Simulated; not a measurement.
**GaPNH (singlet): inputs that go wrong at distance Ga1–P2 = 3.506 Å**

3 inputs are run for GaPNH (singlet) as typed; the log has to tell whether the result can be used and what must change.

Computed with an electronic-structure code, Gaussian basis. Level: the settings change from run to run.

23 further runs of the same task are left out: 2 for a known fault of the program, 19 that didn't finish, 2 set aside as unsound or not needed.

### Step 1. What is computed

The geometry derives from a PBE0/def2-TZVP stationary point (not a proven minimum). One bond is set to the value named and the two fragments are kept rigid. No spin-orbit coupling is included. 

4 atoms, charge 0, spin multiplicity 1.

Atoms are counted from 1 here; the program's logs count them from 0.

Bond lengths: Ga1–H4 1.712 Å, P2–N3 1.484 Å.

### Step 2. Input 1

Contents of in.yaml:

```yaml
crystal:
  periodic: [false, false, false]
  atoms:
    - {symbol: Ga, position_ang: [0.000015, -0.335518, 2.364938]}
    - {symbol: P, position_ang: [-0.000007, -0.532625, -1.135516]}
    - {symbol: N, position_ang: [0.000030, -0.171805, -2.574840]}
    - {symbol: H, position_ang: [-0.000037, 1.039947, 1.345418]}
basis:
  gaussian: {orbitals: STO-3G}
correlation: {method: sc_nevpt2, electrons: outside_noble_gas, active_space: {window: {electrons: 2, orbitals: 2}, states: [{multiplicity: 1, weights: []}]}}
scf: {lower_state_search: light}
```

Started as:

```console
> dft run in.yaml --threads 1 --pin off --events-out ev --progress --plain --max-ram 2393MiB
```

What it wrote:

```text
Error: set 0 has no weights, but each of its states needs one positive weight
```

It took 0.03 s on 1 thread of Intel Xeon 6975P-C, shared host.

What is wrong: The run was refused. The list of states asked for (weights, spin or count) can't be met. Cure: mend what the message names.

### Step 3. Input 2

Contents of in.yaml:

```yaml
crystal:
  periodic: [false, false, false]
  atoms:
    - {symbol: Ga, position_ang: [0.000015, -0.335518, 2.364938]}
    - {symbol: P, position_ang: [-0.000007, -0.532625, -1.135516]}
    - {symbol: N, position_ang: [0.000030, -0.171805, -2.574840]}
    - {symbol: H, position_ang: [-0.000037, 1.039947, 1.345418]}
basis:
  gaussian: {orbitals: 6-31G}
magnetization: {spin_polarized: false}
hamiltonian: {xc: {name: PBE0}}
correlation: {method: ccsd_t, frozen_orbitals: {Ga: 9}}
accuracy: high
```

Same command.

What it wrote:

```text
Functional definition: PBE0
  name "PBE0"
  cite "Adamo & Barone, J. Chem. Phys. 110, 6158 (1999) doi:10.1063/1.478522"
  cite "Perdew, Burke & Ernzerhof, Phys. Rev. Lett. 77, 3865 (1996) doi:10.1103/PhysRevLett.77.3865"
  parent pbe
  parameter a = 0.25
  parameter kappa = 0.804
  parameter beta = 0.06672455060314922
  exchange = (1 - a)*pbe_x(kappa = kappa, mu = beta*pi^2/3) + a*exact_x
  correlation = pbe_c(beta = beta)
Error: "frozen_orbitals" has no count for P
```

Wall time 0.06 s (1 thread of Intel Xeon 6975P-C, shared host).

What is wrong: The run was refused. The frozen-orbital counts are incomplete or too large. Cure: leave frozen_orbitals out, or give each element a count that its core has.

### Step 4. Input 3

Contents of in.yaml:

```yaml
crystal:
  periodic: [false, false, false]
  atoms:
    - {symbol: Ga, position_ang: [0.000015, -0.335518, 2.364938]}
    - {symbol: P, position_ang: [-0.000007, -0.532625, -1.135516]}
    - {symbol: N, position_ang: [0.000030, -0.171805, -2.574840]}
    - {symbol: H, position_ang: [-0.000037, 1.039947, 1.345418]}
basis:
  gaussian: {orbitals: 6-31G}
correlation: {method: sc_nevpt2, electrons: outside_noble_gas, active_space: {window: {electrons: 2, orbitals: 2}}}
accuracy: high
magnetization: {spin_polarized: true, initial_magnetization: 0}
```

Launched as before.

What it wrote:

```text
Error: invalid value for `correlation.active_space`: it starts from restricted Hartree–Fock orbitals; set hamiltonian.xc: hf without magnetization.spin_polarized
```

Wall time 0.03 s (1 thread of Intel Xeon 6975P-C, shared host).

What is wrong: The run was refused. An active space is asked on unrestricted orbitals. Fix: drop spin_polarized: true.

### Step 5. How the runs ended

```tsv
input	level	ended	cause	time
1	NEVPT2(2,2)/STO-3G	refused	the list of states asked for (weights, spin or count) can't be met	0.03 s
2	CCSD(T)/6-31G	refused	the frozen-orbital counts are incomplete or too large	0.06 s
3	NEVPT2(2,2)/6-31G	refused	an active space is asked on unrestricted orbitals	0.03 s
```

3 refused.
